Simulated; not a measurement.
# SrSn2As2: a line through a two-coordinate scan

One line of a two-coordinate grid on SrSn₂As₂ (R-3m, No. 166; 5 atoms in the cell): shift of As4 along [0 0 1] is varied, at c/a of the conventional cell at fixed volume = 6.90.

Computed with an electronic-structure code (DFT PBEsol, scalar-relativistic, plane waves, PAW, unless a step's input says otherwise).

2 further runs of the same task are left out: 1 that didn't finish, 1 set aside as unsound or not needed.

### 1 The structure to begin with

The structure is trigonal, space group R-3m (No. 166). The conventional cell has a = 4.214 Å, b = 4.214 Å, c = 26.445 Å, α = 90.00°, β = 90.00°, γ = 120.00°. Sr (site symmetry -3m) has 6 As at 3.12 Å as nearest neighbours. Sn (site symmetry 3m) is surrounded by 3 As at 2.78 Å. Around As (site symmetry 3m) lie 3 Sn at 2.78 Å and 3 Sr at 3.12 Å.

Structure file:

```
CELL_PARAMETERS angstrom
2.10691 1.21643 8.81498
-2.10691 1.21643 8.81498
0.00000 -2.43285 8.81498
ATOMIC_POSITIONS crystal
Sr 0.00000 0.00000 0.00000
Sn 0.20847 0.20847 0.20847
Sn 0.79153 0.79153 0.79153
As 0.40697 0.40697 0.40697
As 0.59303 0.59303 0.59303
```

This cell was relaxed beforehand with the same method: volume 27.11 Å³/atom, gap on the mesh 0.06 eV.

### 2 Plan of the line

Atoms count from 1 in the order of the input.

The energy is mapped over a free internal coordinate and the cell.

The axes are (1) shift of As4 along [0 0 1], its symmetry partners moved as symmetry demands (measured in the relaxed cell): 5 values from −0.250 Å; (2) c/a of the conventional cell at fixed volume: 5 values from 5.02 to 7.53.

Nothing else is relaxed (all other coordinates fixed). Energies count from the relaxed crystal. Points are written as (first, second).

### 3 Grid point (−0.250 Å, 6.90)

input.yaml reads:

```yaml
crystal:
  lattice:
    - [2.0410317757, 1.1783902451, 9.3932364383]
    - [-2.0410317757, 1.1783902451, 9.3932364383]
    - [0.0, -2.3567804903, 9.3932364383]
  atoms:
    - { symbol: Sr, position: [0.0, 0.0, 0.0] }
    - { symbol: Sn, position: [0.208465384, 0.208465384, 0.208465384] }
    - { symbol: Sn, position: [0.791534616, 0.791534616, 0.791534616] }
    - { symbol: As, position: [0.3975191247, 0.3975191247, 0.3975191247] }
    - { symbol: As, position: [0.6024808753, 0.6024808753, 0.6024808753] }
basis:
  ecutwfc: 420
kpoints:
  mp_grid: { grid: [9, 9, 9] }
hamiltonian:
  xc: pbesol
scf:
  occupations: { method: gaussian, width: 0.03 }
output:
  forces: true
  stress: true
  eigenvalues: true
```

On the command line:

```
> dft run input.yaml --threads 2 --pin off --max-ram 4096MiB --backend cpu --events-out ev --progress --plain --runs-dir out
```

Log (excerpt; [...] marks lines left out):

```text
Warning: RAYON_NUM_THREADS=2 ignored (pool sized by the plan → 2); use --threads N
[...]
Pseudopotentials: kind: paw
Pseudopotential: Sr, paw, valence charge 10, recommended cutoff 420 eV (normal), Sr.paw
Pseudopotential: Sn, paw, valence charge 14, recommended cutoff 420 eV (normal), Sn.paw
Pseudopotential: As, paw, valence charge 15, recommended cutoff 420 eV (normal), As.paw
Functional definition: PBEsol
[...]
Crystal: 5 atoms, lattice volume = 135.552 Å³
Basis set: ecut = 420 eV, 2629 PW (Γ), FFT grids on a1−a3, a2−a3, a3, exchange–correlation on 60×60×144 points (8 copies of the dense FFT grid, shifted against one another)
Bands: 41, of which v1, the nominal top of the filled ones, is band 34 counted from 1 (33 counted from 0)
Symmetry: 12 space group operations
Space group: R-3m (ITA 166), of the structure as read, at distance tolerance 5.1e-5 Å
k-points: 85 of 729
[...]
SCF iter   1: F=—  HF=-25019.913717 eV  |F-HF|=—  |Δ(HF+E_count)|=         —  Δρ=2.29e-3  dr2=6.39e-3  ethr=1.77e-3  ⟨swp⟩=10.0  Hψ=16934  notcnv=0
[...]
SCF iter   7: F=-25019.911194 eV  HF=-25019.911194 eV  |F-HF|=4.20e-8  |Δ(HF+E_count)|=   6.68e-8  Δρ=6.22e-6  dr2=8.33e-8  ethr=1.47e-10  ⟨swp⟩=8.2  Hψ=16462  notcnv=0
[...]
SCF converged after 7 iterations
Free energy (F): -25019.911194 eV
[...]
E sigma→0 (E₀):  -25019.911062 eV
Entropy (-TS):   -0.000264 eV (-0.053 meV/atom)
Fermi energy:    9.818097 eV
[...]
--- Forces (eV/Å), atoms counted from 1 ---
  atom   1  Sr     0.00000000     0.00000000     0.00000000
  atom   2  Sn     0.00000000    -0.00000000     1.56175453
  atom   3  Sn     0.00000000     0.00000000    -1.56175453
  atom   4  As     0.00000000    -0.00000000     2.04951137
  atom   5  As     0.00000000     0.00000000    -2.04951137
[...]
--- Stress (GPa, compression-positive) ---
        2.219518       0.000000       0.000000
        0.000000       2.219518       0.000000
        0.000000       0.000000      -5.035706
  P = ⅓ Tr σ = -0.1989 GPa (-1.989 kbar)
--- Band table (eV; the first three rows and the last of 85) ---
[...]
```

It took 36 s on 2 threads of Intel Xeon at 2.50GHz (Skylake/Cascade Lake), shared host; peak memory 0.67 GiB.

That is 140 meV/atom from the zero.

### 4 The run at (−0.125 Å, 6.90)

Changes to input.yaml since step 3:

```diff
@@ -9,4 +9,4 @@
     - { symbol: Sn, position: [0.791534616, 0.791534616, 0.791534616] }
-    - { symbol: As, position: [0.3975191247, 0.3975191247, 0.3975191247] }
-    - { symbol: As, position: [0.6024808753, 0.6024808753, 0.6024808753] }
+    - { symbol: As, position: [0.402245927, 0.402245927, 0.402245927] }
+    - { symbol: As, position: [0.597754073, 0.597754073, 0.597754073] }
 basis:
```

On the command line:

```
> dft run input.yaml --threads 2 --pin off --max-ram 4096MiB --backend cpu --events-out ev --progress --plain --runs-dir out
```

Log (excerpt; [...] marks lines left out):

```text
Warning: RAYON_NUM_THREADS=2 ignored (pool sized by the plan → 2); use --threads N
[...]
[... 5 set-up lines as earlier in the session ...]
[...]
Crystal: 5 atoms, lattice volume = 135.552 Å³
Basis set: ecut = 420 eV, 2629 PW (Γ), FFT grids on a1−a3, a2−a3, a3, exchange–correlation on 60×60×144 points (8 copies of the dense FFT grid, shifted against one another)
Bands: 41, of which v1, the nominal top of the filled ones, is band 34 counted from 1 (33 counted from 0)
[... 2 set-up lines as earlier in the session ...]
k-points: 85 of 729
[...]
SCF iter   1: F=—  HF=-25020.334199 eV  |F-HF|=—  |Δ(HF+E_count)|=         —  Δρ=2.64e-3  dr2=9.36e-3  ethr=1.77e-3  ⟨swp⟩=10.0  Hψ=16968  notcnv=0
[...]
SCF iter   8: F=-25020.330478 eV  HF=-25020.330478 eV  |F-HF|=3.89e-10  |Δ(HF+E_count)|=   1.15e-8  Δρ=2.06e-6  dr2=7.80e-9  ethr=1.47e-10  ⟨swp⟩=9.6  Hψ=12504  notcnv=0
[...]
SCF converged after 8 iterations
Free energy (F): -25020.330478 eV
[...]
E sigma→0 (E₀):  -25020.330351 eV
Entropy (-TS):   -0.000253 eV (-0.051 meV/atom)
Fermi energy:    10.008938 eV
[...]
--- Forces (eV/Å), atoms counted from 1 ---
  atom   1  Sr     0.00000000    -0.00000000    -0.00000000
  atom   2  Sn     0.00000000    -0.00000000     0.97402114
  atom   3  Sn     0.00000000     0.00000000    -0.97402114
  atom   4  As     0.00000000    -0.00000000     1.08499891
  atom   5  As     0.00000000     0.00000000    -1.08499891
[...]
--- Stress (GPa, compression-positive) ---
        1.765607       0.000000       0.000000
        0.000000       1.765607       0.000000
        0.000000       0.000000      -3.882722
  P = ⅓ Tr σ = -0.1172 GPa (-1.172 kbar)
--- Band table (eV; the first three rows and the last of 85) ---
[...]
```

Run time: 35 s. Hardware: 2 threads of Intel Xeon at 2.50GHz (Skylake/Cascade Lake), shared host; peak memory 0.66 GiB.

On the map this point reads 56 meV/atom.

### 5 The run at (0.000 Å, 6.90)

Changes to input.yaml since step 4:

```diff
@@ -9,4 +9,4 @@
     - { symbol: Sn, position: [0.791534616, 0.791534616, 0.791534616] }
-    - { symbol: As, position: [0.402245927, 0.402245927, 0.402245927] }
-    - { symbol: As, position: [0.597754073, 0.597754073, 0.597754073] }
+    - { symbol: As, position: [0.4069727293, 0.4069727293, 0.4069727293] }
+    - { symbol: As, position: [0.5930272707, 0.5930272707, 0.5930272707] }
 basis:
```

On the command line:

```
> dft run input.yaml --threads 2 --pin off --max-ram 4096MiB --backend cpu --events-out ev --progress --plain --runs-dir out
```

Log (excerpt; [...] marks lines left out):

```text
Warning: RAYON_NUM_THREADS=2 ignored (pool sized by the plan → 2); use --threads N
[...]
[... 5 set-up lines as earlier in the session ...]
[...]
Crystal: 5 atoms, lattice volume = 135.552 Å³
Basis set: ecut = 420 eV, 2629 PW (Γ), FFT grids on a1−a3, a2−a3, a3, exchange–correlation on 60×60×144 points (8 copies of the dense FFT grid, shifted against one another)
Bands: 41, of which v1, the nominal top of the filled ones, is band 34 counted from 1 (33 counted from 0)
[... 2 set-up lines as earlier in the session ...]
k-points: 85 of 729
[...]
SCF iter   1: F=—  HF=-25020.489767 eV  |F-HF|=—  |Δ(HF+E_count)|=         —  Δρ=2.94e-3  dr2=1.51e-2  ethr=1.77e-3  ⟨swp⟩=9.8  Hψ=17017  notcnv=0
[...]
SCF iter   8: F=-25020.484626 eV  HF=-25020.484626 eV  |F-HF|=4.91e-10  |Δ(HF+E_count)|=   1.09e-8  Δρ=1.77e-6  dr2=6.46e-9  ethr=1.47e-10  ⟨swp⟩=9.7  Hψ=12472  notcnv=0
[...]
SCF converged after 8 iterations
Free energy (F): -25020.484626 eV
[...]
E sigma→0 (E₀):  -25020.484459 eV
Entropy (-TS):   -0.000335 eV (-0.067 meV/atom)
Fermi energy:    10.147400 eV
[...]
--- Forces (eV/Å), atoms counted from 1 ---
  atom   1  Sr    -0.00000000     0.00000000    -0.00000000
  atom   2  Sn     0.00000000    -0.00000000     0.27925499
  atom   3  Sn     0.00000000     0.00000000    -0.27925499
  atom   4  As     0.00000000    -0.00000000     0.06959427
  atom   5  As     0.00000000     0.00000000    -0.06959427
[...]
--- Stress (GPa, compression-positive) ---
        2.073765       0.000000       0.000000
        0.000000       2.073765       0.000000
        0.000000       0.000000      -2.721343
  P = ⅓ Tr σ = 0.4754 GPa (4.754 kbar)
--- Band table (eV; the first three rows and the last of 85) ---
[...]
```

It took 39 s on 2 threads of Intel Xeon at 2.50GHz (Skylake/Cascade Lake), shared host; peak memory 0.67 GiB.

Energy on the map's scale: 26 meV/atom.

### 6 Changed: mp_grid.shift [0.5, 0.5, 0.5]

Changes to input.yaml since step 5:

```diff
@@ -14,3 +14,3 @@
 kpoints:
-  mp_grid: { grid: [9, 9, 9] }
+  mp_grid: { grid: [9, 9, 9], shift: [0.5, 0.5, 0.5] }
 hamiltonian:
@@ -21,3 +21,3 @@
   forces: true
+  eigenvalues: true
   stress: true
-  eigenvalues: true
```

On the command line:

```
> dft run input.yaml --threads 2 --pin off --max-ram 4096MiB --backend cpu --events-out ev --progress --plain --runs-dir out
```

Log (excerpt; [...] marks lines left out):

```text
Warning: RAYON_NUM_THREADS=2 ignored (pool sized by the plan → 2); use --threads N
[...]
[... 5 set-up lines as earlier in the session ...]
[...]
Crystal: 5 atoms, lattice volume = 135.552 Å³
Basis set: ecut = 420 eV, 2629 PW (Γ), FFT grids on a1−a3, a2−a3, a3, exchange–correlation on 60×60×144 points (8 copies of the dense FFT grid, shifted against one another)
Bands: 41, of which v1, the nominal top of the filled ones, is band 34 counted from 1 (33 counted from 0)
[... 2 set-up lines as earlier in the session ...]
k-points: 85 of 729
[...]
SCF iter   1: F=—  HF=-25020.489809 eV  |F-HF|=—  |Δ(HF+E_count)|=         —  Δρ=2.93e-3  dr2=1.51e-2  ethr=1.77e-3  ⟨swp⟩=9.6  Hψ=16946  notcnv=0
[...]
SCF iter   9: F=-25020.484799 eV  HF=-25020.484799 eV  |F-HF|=5.01e-8  |Δ(HF+E_count)|=   3.75e-8  Δρ=2.09e-6  dr2=5.56e-8  ethr=1.47e-10  ⟨swp⟩=9.2  Hψ=16109  notcnv=0
[...]
SCF converged after 9 iterations
Free energy (F): -25020.484799 eV
[...]
E sigma→0 (E₀):  -25020.484696 eV
Entropy (-TS):   -0.000204 eV (-0.041 meV/atom)
Fermi energy:    10.138912 eV
[...]
--- Forces (eV/Å), atoms counted from 1 ---
  atom   1  Sr     0.00000000     0.00000000     0.00000000
  atom   2  Sn     0.00000000    -0.00000000     0.27940014
  atom   3  Sn     0.00000000     0.00000000    -0.27940014
  atom   4  As     0.00000000    -0.00000000     0.06958454
  atom   5  As     0.00000000     0.00000000    -0.06958454
[...]
--- Stress (GPa, compression-positive) ---
        2.077453       0.000000       0.000000
        0.000000       2.077453       0.000000
        0.000000       0.000000      -2.716528
  P = ⅓ Tr σ = 0.4795 GPa (4.795 kbar)
--- Band table (eV; the first three rows and the last of 85) ---
[...]
```

Run time: 36 s. Hardware: 2 threads of Intel Xeon at 2.50GHz (Skylake/Cascade Lake), shared host; peak memory 0.66 GiB.

| run | ending | energy change | pressure (GPa) | gap (eV) | force (eV/Å) | cycles | time |
| --- | --- | --- | --- | --- | --- | --- | --- |
| step 5 | converged | 0 | 0.5 | 0.00 | 0.28 | 8 | 39 s |
| variant | converged | 0.0 meV/atom | 0.5 | 0.00 | 0.28 | 9 | 36 s |

Changing the k-point mesh leaves the energy as it was (0.0 meV/atom).

### 7 The run at (0.125 Å, 6.90)

Changes to input.yaml since step 5:

```diff
@@ -9,4 +9,4 @@
     - { symbol: Sn, position: [0.791534616, 0.791534616, 0.791534616] }
-    - { symbol: As, position: [0.4069727293, 0.4069727293, 0.4069727293] }
-    - { symbol: As, position: [0.5930272707, 0.5930272707, 0.5930272707] }
+    - { symbol: As, position: [0.4116995316, 0.4116995316, 0.4116995316] }
+    - { symbol: As, position: [0.5883004684, 0.5883004684, 0.5883004684] }
 basis:
```

On the command line:

```
> dft run input.yaml --threads 2 --pin off --max-ram 4096MiB --backend cpu --events-out ev --progress --plain --runs-dir out
```

Log (excerpt; [...] marks lines left out):

```text
Warning: RAYON_NUM_THREADS=2 ignored (pool sized by the plan → 2); use --threads N
[...]
[... 5 set-up lines as earlier in the session ...]
[...]
Crystal: 5 atoms, lattice volume = 135.552 Å³
Basis set: ecut = 420 eV, 2629 PW (Γ), FFT grids on a1−a3, a2−a3, a3, exchange–correlation on 60×60×144 points (8 copies of the dense FFT grid, shifted against one another)
Bands: 41, of which v1, the nominal top of the filled ones, is band 34 counted from 1 (33 counted from 0)
[... 2 set-up lines as earlier in the session ...]
k-points: 85 of 729
[...]
SCF iter   1: F=—  HF=-25020.375797 eV  |F-HF|=—  |Δ(HF+E_count)|=         —  Δρ=3.14e-3  dr2=2.40e-2  ethr=1.77e-3  ⟨swp⟩=9.3  Hψ=16850  notcnv=0
[...]
SCF iter   9: F=-25020.369212 eV  HF=-25020.369212 eV  |F-HF|=4.37e-8  |Δ(HF+E_count)|=   3.41e-8  Δρ=1.78e-6  dr2=4.69e-8  ethr=1.47e-10  ⟨swp⟩=10.2  Hψ=13707  notcnv=0
[...]
SCF converged after 9 iterations
Free energy (F): -25020.369212 eV
[...]
E sigma→0 (E₀):  -25020.368978 eV
Entropy (-TS):   -0.000467 eV (-0.093 meV/atom)
Fermi energy:    10.204714 eV
[...]
--- Forces (eV/Å), atoms counted from 1 ---
  atom   1  Sr     0.00000000     0.00000000     0.00000000
  atom   2  Sn     0.00000000     0.00000000    -0.45655547
  atom   3  Sn     0.00000000    -0.00000000     0.45655547
  atom   4  As     0.00000000     0.00000000    -0.92596947
  atom   5  As     0.00000000    -0.00000000     0.92596947
[...]
--- Stress (GPa, compression-positive) ---
        3.108563       0.000000       0.000000
        0.000000       3.108563       0.000000
        0.000000       0.000000      -1.667761
  P = ⅓ Tr σ = 1.5165 GPa (15.165 kbar)
--- Band table (eV; the first three rows and the last of 85) ---
[...]
```

Wall time 36 s (2 threads of Intel Xeon at 2.50GHz (Skylake/Cascade Lake), shared host); peak memory 0.67 GiB.

Energy on the map's scale: 49 meV/atom.

### 8 The run at (0.250 Å, 6.90)

Changes to input.yaml since step 7:

```diff
@@ -9,4 +9,4 @@
     - { symbol: Sn, position: [0.791534616, 0.791534616, 0.791534616] }
-    - { symbol: As, position: [0.4116995316, 0.4116995316, 0.4116995316] }
-    - { symbol: As, position: [0.5883004684, 0.5883004684, 0.5883004684] }
+    - { symbol: As, position: [0.4164263339, 0.4164263339, 0.4164263339] }
+    - { symbol: As, position: [0.5835736661, 0.5835736661, 0.5835736661] }
 basis:
```

On the command line:

```
> dft run input.yaml --threads 2 --pin off --max-ram 4096MiB --backend cpu --events-out ev --progress --plain --runs-dir out
```

Log (excerpt; [...] marks lines left out):

```text
Warning: RAYON_NUM_THREADS=2 ignored (pool sized by the plan → 2); use --threads N
[...]
[... 5 set-up lines as earlier in the session ...]
[...]
Crystal: 5 atoms, lattice volume = 135.552 Å³
Basis set: ecut = 420 eV, 2629 PW (Γ), FFT grids on a1−a3, a2−a3, a3, exchange–correlation on 60×60×144 points (8 copies of the dense FFT grid, shifted against one another)
Bands: 41, of which v1, the nominal top of the filled ones, is band 34 counted from 1 (33 counted from 0)
[... 2 set-up lines as earlier in the session ...]
k-points: 85 of 729
[...]
SCF iter   1: F=—  HF=-25020.008212 eV  |F-HF|=—  |Δ(HF+E_count)|=         —  Δρ=3.43e-3  dr2=4.98e-2  ethr=1.77e-3  ⟨swp⟩=9.2  Hψ=16712  notcnv=0  defer=4
[...]
SCF iter   9: F=-25019.998917 eV  HF=-25019.998917 eV  |F-HF|=1.54e-8  |Δ(HF+E_count)|=   9.59e-9  Δρ=1.52e-6  dr2=1.78e-8  ethr=1.47e-10  ⟨swp⟩=10.7  Hψ=13597  notcnv=0
[...]
SCF converged after 9 iterations
Free energy (F): -25019.998917 eV
[...]
E sigma→0 (E₀):  -25019.998570 eV
Entropy (-TS):   -0.000693 eV (-0.139 meV/atom)
Fermi energy:    10.224829 eV
[...]
--- Forces (eV/Å), atoms counted from 1 ---
  atom   1  Sr     0.00000000     0.00000000     0.00000000
  atom   2  Sn     0.00000000     0.00000000    -1.13851223
  atom   3  Sn     0.00000000    -0.00000000     1.13851223
  atom   4  As     0.00000000     0.00000000    -1.82414943
  atom   5  As     0.00000000    -0.00000000     1.82414943
[...]
--- Stress (GPa, compression-positive) ---
        4.864330       0.000000       0.000000
        0.000000       4.864330       0.000000
       -0.000000       0.000000      -0.898293
  P = ⅓ Tr σ = 2.9435 GPa (29.435 kbar)
--- Band table (eV; the first three rows and the last of 85) ---
[...]
```

Run time: 43 s. Hardware: 2 threads of Intel Xeon at 2.50GHz (Skylake/Cascade Lake), shared host; peak memory 0.67 GiB.

Energy on the map's scale: 123 meV/atom.

### 9 The line in numbers

```
shift of As4 along [0 0 1], its symmetry partners moved as symmetry demands (measured in the relaxed cell) (Å)  step  energy (meV/atom)  slope (meV/atom per Å)  pressure (GPa)  largest force on an atom (eV/Å)
                                                                                                        −0.250     3                140                    −874           −0.20                             2.05
                                                                                                        −0.125     4                 56                    −462           −0.12                             1.08
                                                                                                         0.000     5                 26                     −30            0.47                             0.28
                                                                                                         0.125     7                 49                     395            1.52                             0.93
                                                                                                         0.250     8                123                     778            2.94                             1.82
```

Energies count from the relaxed crystal. Slopes come from the forces (and the stress, where the cell changes), not from differences of energies.

| run | outcome |
| --- | --- |
| step 6, run with mp_grid.shift [0.5, 0.5, 0.5] (against step 5) | 0.0 meV/atom |

**Reading.** Along the line the energy is lowest at 0.000 Å, 26 meV/atom from the zero. Energies and slopes round the minimum, fitted together, put the minimum at 0.0088 Å, with a curvature of about 3500 meV/atom per Å². The highest point computed, at −0.250 Å, lies 115 meV/atom above the lowest. This is one cut through a surface in two coordinates; the map's lowest point lies off it. A rigid map gives upper bounds: relaxing the other coordinates can only lower a point. The gap on the mesh closes on part of the grid.
